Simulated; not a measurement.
# HgTe: response to strain

Aim: deform HgTe (equal xy, yz and zx engineering shear strains of +3 %) and compute stress, forces and field gradients with LAPW, PAW and all-electron datasets made for the crystal.

Program: an electronic-structure code. Level of theory: DFT PBE, scalar-relativistic. These are calculated values, not measurements.

**1. The starting structure**

The structure is cubic, space group F-43m (No. 216). The conventional cell has a = 6.447 Å, b = 6.447 Å, c = 6.447 Å, α = 90.00°, β = 90.00°, γ = 90.00°. Hg (site symmetry -43m) has 4 Te at 2.79 Å as nearest neighbours. Te (site symmetry -43m) is surrounded by 4 Hg at 2.79 Å.

Coordinates:

```xyz
2
Lattice="0.0000 3.2235 3.2235 3.2235 0.0000 3.2235 3.2235 3.2235 0.0000" Properties=species:S:1:pos:R:3 pbc="T T T"
Hg    0.0000    0.0000    0.0000
Te    4.8352    4.8353    4.8353
```

Atoms are numbered in the order of the input: Hg1, Te2.

**2. The deformed structure**

Space group F-43m before, R3m after.

**3. All-electron LAPW**

input.yaml reads:

```yaml
crystal:
  lattice:
    - [0.096705, 3.2718525, 3.2718525]
    - [3.2718525, 0.096705, 3.2718525]
    - [3.2718525, 3.2718525, 0.096705]
  atoms:
    - { symbol: Hg, position: [0.0, 0.0, 0.0] }
    - { symbol: Te, position: [0.75, 0.75, 0.75] }
kpoints:
  mp_grid: { grid: [11, 11, 11] }
  band_path:
    path:
      - [0.0, 0.0, 0.0]
      - [-0.5, -0.5, -0.5]
      - [-0.5, -0.2428775097, -0.7571224903]
      - [-0.2428775097, 0.2428775097, -0.5]
      - [0.0, 0.0, -0.5]
      - [0.0, 0.0, 0.0]
      - [0.0, 0.3714387548, -0.3714387548]
      - [-0.3714387548, 0.0, -0.6285612452]
      - [-0.5, 0.0, -0.5]
    npoints: 5
scf:
  occupations: { method: fermi_dirac, width: 0.03 }
hamiltonian:
  xc: pbe
  pseudopotentials: { kind: all_electron, lapw: { basis_error: 0.0005 } }
output:
  forces: true
  stress: true
  eigenvalues: true
```

On the command line:

```sh
$ dft run input.yaml --threads 1 --pin off --max-ram 3072MiB --backend cpu --events-out ev --progress --plain --runs-dir out
```

The log of the run, cut to the lines that bear on the results:

```text
LAPW: plane waves up to 8.678 Å⁻¹, error target 5.0e-4 eV per atom; small_component_spin mean_spin; Te in spheres of 1.366 Å, 24 of its electrons in bands, Dirac shells []; Hg in spheres of 1.398 Å, 44 of its electrons in bands, Dirac shells []
[...]
Pseudopotentials: kind: all_electron
Pseudopotential: Hg, LAPW, valence charge 44, Koelling and Harmon's equation, gaussian nucleus
Pseudopotential: Te, LAPW, valence charge 24, Koelling and Harmon's equation, gaussian nucleus
Functional definition: PBE
[...]
Crystal: 2 atoms, lattice volume = 66.946 Å³
Basis set: ecut = 286.93679853127173 eV, 749 PW (Γ), FFT grids on a1−a3, a2−a3, a3, exchange–correlation at level 2
Bands: 41, of which v1, the nominal top of the filled ones, is band 34 counted from 1 (33 counted from 0)
Symmetry: 6 space group operations
Space group: R3m (ITA 160), of the structure as read, at distance tolerance 4.1e-5 Å
k-points: 146 of 1331 (time reversal used)
[...]
SCF iter   1: F=—  HF=-718714.673043 eV  |F-HF|=—  |Δ(HF+E_count)|=         —  Δρ=1.89e-2  dr2=4.37e-1  ethr=6.41e-4  ⟨swp⟩=2.3  Hψ=37377  notcnv=0
[...]
the basis was enlarged: its passes take 185.1 KiB over the memory plan, 1 of 1 planned eigensolver slots
[...]
SCF iter   9: F=-718714.458449 eV  HF=-718714.458449 eV  |F-HF|=1.06e-8  |Δ(HF+E_count)|=   1.05e-6  Δρ=5.07e-6  dr2=3.93e-8  ethr=4.11e-10  ⟨swp⟩=3.0  Hψ=18521  notcnv=0
[...]
NSCF: frozen V_eff on 41 k-points
SCF converged after 9 iterations
Free energy (F): -718714.458449 eV
[...]
E sigma→0 (E₀):  -718714.458387 eV
Entropy (-TS):   -0.000123 eV (-0.061 meV/atom)
Fermi energy:    11.066920 eV
[...]
--- Forces (eV/Å), atoms counted from 1 ---
  atom   1  Hg    -0.17161398    -0.17161398    -0.17161398
  atom   2  Te     0.17161309     0.17161309     0.17161309
[...]
--- Stress (GPa, compression-positive) ---
        4.283259      -1.225663      -1.225663
       -1.225663       4.283259      -1.225663
       -1.225663      -1.225663       4.283259
  P = ⅓ Tr σ = 4.2833 GPa (42.833 kbar)
--- Band table (eV; the first three rows and the last of 146) ---
[...]
```

Wall time 3.1 min (1 thread of Arm Neoverse V1, shared host); peak memory 0.79 GiB.

This run gives: pressure 4.28 GPa; no gap; largest force 0.297 eV/Å.

**4. Frozen-core PAW**

input.yaml reads:

```yaml
crystal:
  lattice:
    - [0.096705, 3.2718525, 3.2718525]
    - [3.2718525, 0.096705, 3.2718525]
    - [3.2718525, 3.2718525, 0.096705]
  atoms:
    - { symbol: Hg, position: [0.0, 0.0, 0.0] }
    - { symbol: Te, position: [0.75, 0.75, 0.75] }
kpoints:
  mp_grid: { grid: [11, 11, 11] }
scf:
  occupations: { method: fermi_dirac, width: 0.03 }
hamiltonian:
  xc: pbe
  pseudopotentials: { kind: paw }
output:
  forces: true
  stress: true
  eigenvalues: true
  efg: { contact_densities: true }
```

On the command line:

```sh
$ dft run input.yaml --threads 1 --pin off --max-ram 3072MiB --backend cpu --events-out ev --progress --plain --runs-dir out
```

The log of the run, cut to the lines that bear on the results:

```text
Te, Hg: output.efg is read without spin–orbit coupling, which moves field gradients at and beside such atoms by some per cent and up to a factor of two; PAW files take it under magnetization.noncollinear and magnetization.spin_orbit
[...]
Pseudopotentials: kind: paw
Pseudopotential: Hg, paw, valence charge 20, recommended cutoff 420 eV (normal)
Pseudopotential: Te, paw, valence charge 16, recommended cutoff 420 eV (normal)
[... 1 set-up line as earlier in the session ...]
[...]
Crystal: 2 atoms, lattice volume = 66.946 Å³
Basis set: ecut = 420 eV, 1291 PW (Γ), exchange–correlation on 64×64×64 points (8 copies of the dense FFT grid, shifted against one another)
Bands: 22, of which v1, the nominal top of the filled ones, is band 18 counted from 1 (17 counted from 0)
[... 2 set-up lines as earlier in the session ...]
[...]
Free energy (F): -20793.649538 eV
[...]
E sigma→0 (E₀):  -20793.649477 eV
Entropy (-TS):   -0.000123 eV (-0.061 meV/atom)
Fermi energy:    8.946373 eV
[...]
--- Forces (eV/Å), atoms counted from 1 ---
  atom   1  Hg    -0.17130744    -0.17130744    -0.17130744
  atom   2  Te     0.17131298     0.17131298     0.17131298
[...]
--- Stress (GPa, compression-positive) ---
        4.279966      -1.225013      -1.225013
       -1.225013       4.279966      -1.225013
       -1.225013      -1.225013       4.279966
  P = ⅓ Tr σ = 4.2800 GPa (42.800 kbar)
--- PAW observables at the nuclei: V_zz in 10²¹ V/m², potentials from the cell's mean, atoms counted from 1 ---
  atom   1  Hg V_zz =    +7.310050   η = 0.0000   by run symmetry: allowed
            electrostatic potential = -16788.772572 V   contact ρ = 14129288.594108 e/Å³
  atom   2  Te V_zz =    +1.200952   η = 0.0000   by run symmetry: allowed
            electrostatic potential = -8647.891593 V   contact ρ = 1468731.309911 e/Å³
--- Band table (eV; the first three rows and the last of 146) ---
[... band rows left out ...]
[...]
```

It took 21 s on 1 thread of Arm Neoverse V1, shared host; peak memory 0.54 GiB.

Read from it: pressure 4.28 GPa; no gap; largest force 0.297 eV/Å; Vzz Hg1 7.31 (η = 0.00), Te2 1.20 (η = 0.00) (10²¹ V/m²).

**5. All-electron PAW on datasets made for the crystal**

input.yaml, as its differences from that of step 4:

```diff
@@ -14,3 +14,3 @@
   xc: pbe
-  pseudopotentials: { kind: paw }
+  pseudopotentials: { kind: all_electron, datasets: crystal }
 output:
```

On the command line:

```sh
$ dft run input.yaml --threads 1 --pin off --max-ram 3072MiB --backend cpu --events-out ev --progress --plain --runs-dir out
```

The log of the run, cut to the lines that bear on the results:

```text
[...]
Te, Hg: output.efg is read without spin–orbit coupling, which moves field gradients at and beside such atoms by some per cent and up to a factor of two; PAW files take it under magnetization.noncollinear and magnetization.spin_orbit
[...]
[... 1 set-up line as earlier in the session ...]
Pseudopotential: Hg, paw, valence charge 20, recommended cutoff 240 eV (normal), Koelling and Harmon's equation, gaussian nucleus
Pseudopotential: Te, paw, valence charge 16, recommended cutoff 240 eV (normal), Koelling and Harmon's equation, gaussian nucleus
[... 1 set-up line as earlier in the session ...]
[...]
Crystal: 2 atoms, lattice volume = 66.946 Å³
Basis set: ecut = 240 eV, 549 PW (Γ), exchange–correlation on 48×48×48 points (8 copies of the dense FFT grid, shifted against one another)
Bands: 13, of which v1, the nominal top of the filled ones, is band 9 counted from 1 (8 counted from 0)
[... 1 set-up line as earlier in the session ...]
[...]
  atom   1  Hg    -0.17176168    -0.17176168    -0.17176168
  atom   2  Te     0.17171488     0.17171488     0.17171488
[...]
--- Stress (GPa, compression-positive) ---
        4.284727      -1.225788      -1.225788
       -1.225788       4.284727      -1.225788
       -1.225788      -1.225788       4.284727
  P = ⅓ Tr σ = 4.2847 GPa (42.847 kbar)
  It holds what live shells' own plane waves past their cutoff add
--- PAW observables at the nuclei: V_zz in 10²¹ V/m², potentials from the cell's mean, atoms counted from 1 ---
  atom   1  Hg V_zz =    +7.223591   η = 0.0000   by run symmetry: allowed
            electrostatic potential = -16788.669746 V   contact ρ = 14120567.488947 e/Å³
  atom   2  Te V_zz =    +1.212516   η = 0.0000   by run symmetry: allowed
            electrostatic potential = -8647.866056 V   contact ρ = 1468572.503307 e/Å³
--- Band table (eV; the first three rows and the last of 146) ---
  k-point 0: bands = ["-1.0585", "3.5687", "3.5687", "3.6330", "4.1321", "4.1321", "10.2288", "10.9498", "11.0494", "11.0494", "14.9307"]
[...]
```

It took 24 s on 1 thread of Arm Neoverse V1, shared host; peak memory 0.74 GiB.

Read from it: pressure 4.28 GPa; no gap; largest force 0.297 eV/Å; Vzz Hg1 7.22 (η = 0.00), Te2 1.21 (η = 0.00) (10²¹ V/m²).

**6. Side by side**

Stress (GPa, compression positive):

```csv
method,xx,yy,zz,yz,xz,xy
LAPW,4.28,4.28,4.28,-1.23,-1.23,-1.23
PAW,4.28,4.28,4.28,-1.23,-1.23,-1.23
crystal datasets,4.28,4.28,4.28,-1.23,-1.23,-1.23
```

Forces (eV/Å):

```csv
atom,LAPW x,LAPW y,LAPW z,PAW x,PAW y,PAW z,crystal datasets x,crystal datasets y,crystal datasets z
Hg1,-0.172,-0.172,-0.172,-0.171,-0.171,-0.171,-0.172,-0.172,-0.172
Te2,0.172,0.172,0.172,0.171,0.171,0.171,0.172,0.172,0.172
```

| method | pressure (GPa) | largest force (eV/Å) | Vzz Hg1 (10²¹ V/m²) | Vzz Te2 (10²¹ V/m²) | SCF cycles, all passes |
| --- | --- | --- | --- | --- | --- |
| LAPW | 4.28 | 0.297 | – | – | 9 |
| PAW | 4.28 | 0.297 | 7.31 | 1.20 | 6 |
| crystal datasets | 4.28 | 0.297 | 7.22 | 1.21 | 8 |

**7. Summary of results**

| quantity | value |
| --- | --- |
| pressure | LAPW 4.28, PAW 4.28, crystal datasets 4.28 GPa |
| largest shear or deviatoric stress (LAPW) | 1.23 GPa |

The largest part of the stress beyond the pressure is 1.23 GPa in size; the atoms are carried along and not relaxed. No run of the undeformed cell stands beside it, so the pressure holds what the given cell had before the change. PAW: stress within 0.01 GPa of LAPW, forces within 1 meV/Å. Crystal datasets: stress within 0.01 GPa of LAPW, forces within 1 meV/Å. Spin-orbit coupling is left out, though the cell holds Hg; in elements this heavy it can shift bands and gaps by tenths of an eV.
